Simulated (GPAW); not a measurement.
Runs of GPAW 26.7.0 on Ti3Se. Symmetry: P-6m2, No. 187, hexagonal system. Conventional cell: a = 3.197 Å, b = 3.197 Å, c = 7.943 Å, α = 90.00°, β = 90.00°, γ = 120.00°. Se (site symmetry -6m2) is surrounded by 6 Ti at 2.58 Å. Around Ti (site symmetry -6m2) lie 12 Ti at 2.85 to 3.20 Å. Ti (site symmetry 3m) has 3 Se at 2.58 Å and 3 Ti at 2.85 Å as nearest neighbours. The cell comes from a database or a generator and needn't be the stable form of this composition.

| task | level | potentials or basis | U | cell | k mesh | optimizer | fmax | max steps | convergence | band path | mesh quality | gap on the mesh (eV) | pressure (GPa) | relaxed volume (Å³/atom) | largest force (eV/Å) |
| --- | --- | --- | --- | --- | --- | --- | --- | --- | --- | --- | --- | --- | --- | --- | --- |
| relaxation of cell and atoms | PBEsol+D3 | PAW data sets generated in the run's folder for this functional, pw | - | relaxed | 6 × 6 × 3 | BFGS | 0.02 eV/Å | 60 | density=1e-05 forces=0.0001 | - | coarse | none | 0.1 | 16.41 | - |
| band structure | PBEsol+U | PAW data sets generated in the run's folder for this functional, pw | Ti d U = 8 eV | as given | 7 × 7 × 3 | - | - | - | - | GMKGALHA,LM,KH | not flagged | - | 5.0 | - | 0.31 |
| band structure | r2SCAN | GPAW PAW data sets (gpaw-data 1.2.1), pw | - | as given | 6 × 6 × 3 | - | - | - | - | GMKGALHA,LM,KH | coarse | - | (d) | - | (c) |
| band structure | PBEsol+U | PAW data sets generated in the run's folder for this functional, pw | Ti d U = 1 eV | as given | 7 × 7 × 3 | - | - | - | - | GMKGALHA,LM,KH | not flagged | - | -3.6 | - | 0.13 |
| relaxation of cell and atoms | PBEsol+D3(BJ)+ATM | PAW data sets generated in the run's folder for this functional, pw | - | relaxed | 6 × 6 × 3 | BFGS | 0.02 eV/Å | 60 | density=1e-05 forces=0.0001 | - | coarse | none | 0.1 | (b) | - |
| band structure | PBEsol+U | PAW data sets generated in the run's folder for this functional, pw | Ti d U = 2 eV | as given | 7 × 7 × 3 | - | - | - | - | GMKGALHA,LM,KH | not flagged | - | -2.5 | - | 0.15 |
| band structure | PBEsol | PAW data sets generated in the run's folder for this functional, pw | - | as given | 7 × 7 × 3 | - | - | - | - | GMKGALHA,LM,KH | not flagged | - | -4.6 | - | 0.11 |
| band structure | PBEsol+U | PAW data sets generated in the run's folder for this functional, pw | Ti d U = 3 eV | as given | 7 × 7 × 3 | - | - | - | - | GMKGALHA,LM,KH | not flagged | - | (a) | - | 0.18 |

Alike in all rows: no spin polarisation; cutoff (eV) 600; smearing fermi-dirac 0.05 eV.

Q: Fill in the values left out.

A: (a) -1.4; (b) 16.23; (c) 0.06; (d) -0.9.

Caveats: some runs use coarse meshes; U without spin polarisation on a metal has little footing (some runs); the real-space grid changes only in steps as the cell moves (some runs); pairwise dispersion overbinds metals, which lowers pressure and volume (some runs); the PAW data sets were made with another functional, which shifts forces and pressure a little (some runs).

A k mesh can miss the band edges, and the runs leave out spin-orbit coupling on Se.

A gap of «none» marks a metal or a gap under the smearing width.

Not every run made on this cell is shown here.

Cost: 8 timed runs behind this (inputs of 4 atoms) took 3 to 5.3 min of wall time each (median 3.4 min), on one thread of various Arm Neoverse and Intel Xeon processors. For example: PBEsol band structure, 3 min; PBEsol+U band structure (4 runs), 3 to 3.7 min each; PBEsol+D3 cell relaxation, 4 min; r2SCAN band structure, 5.3 min. Each time covers all that its run computed. The hosts were shared with other jobs, which can slow a run.
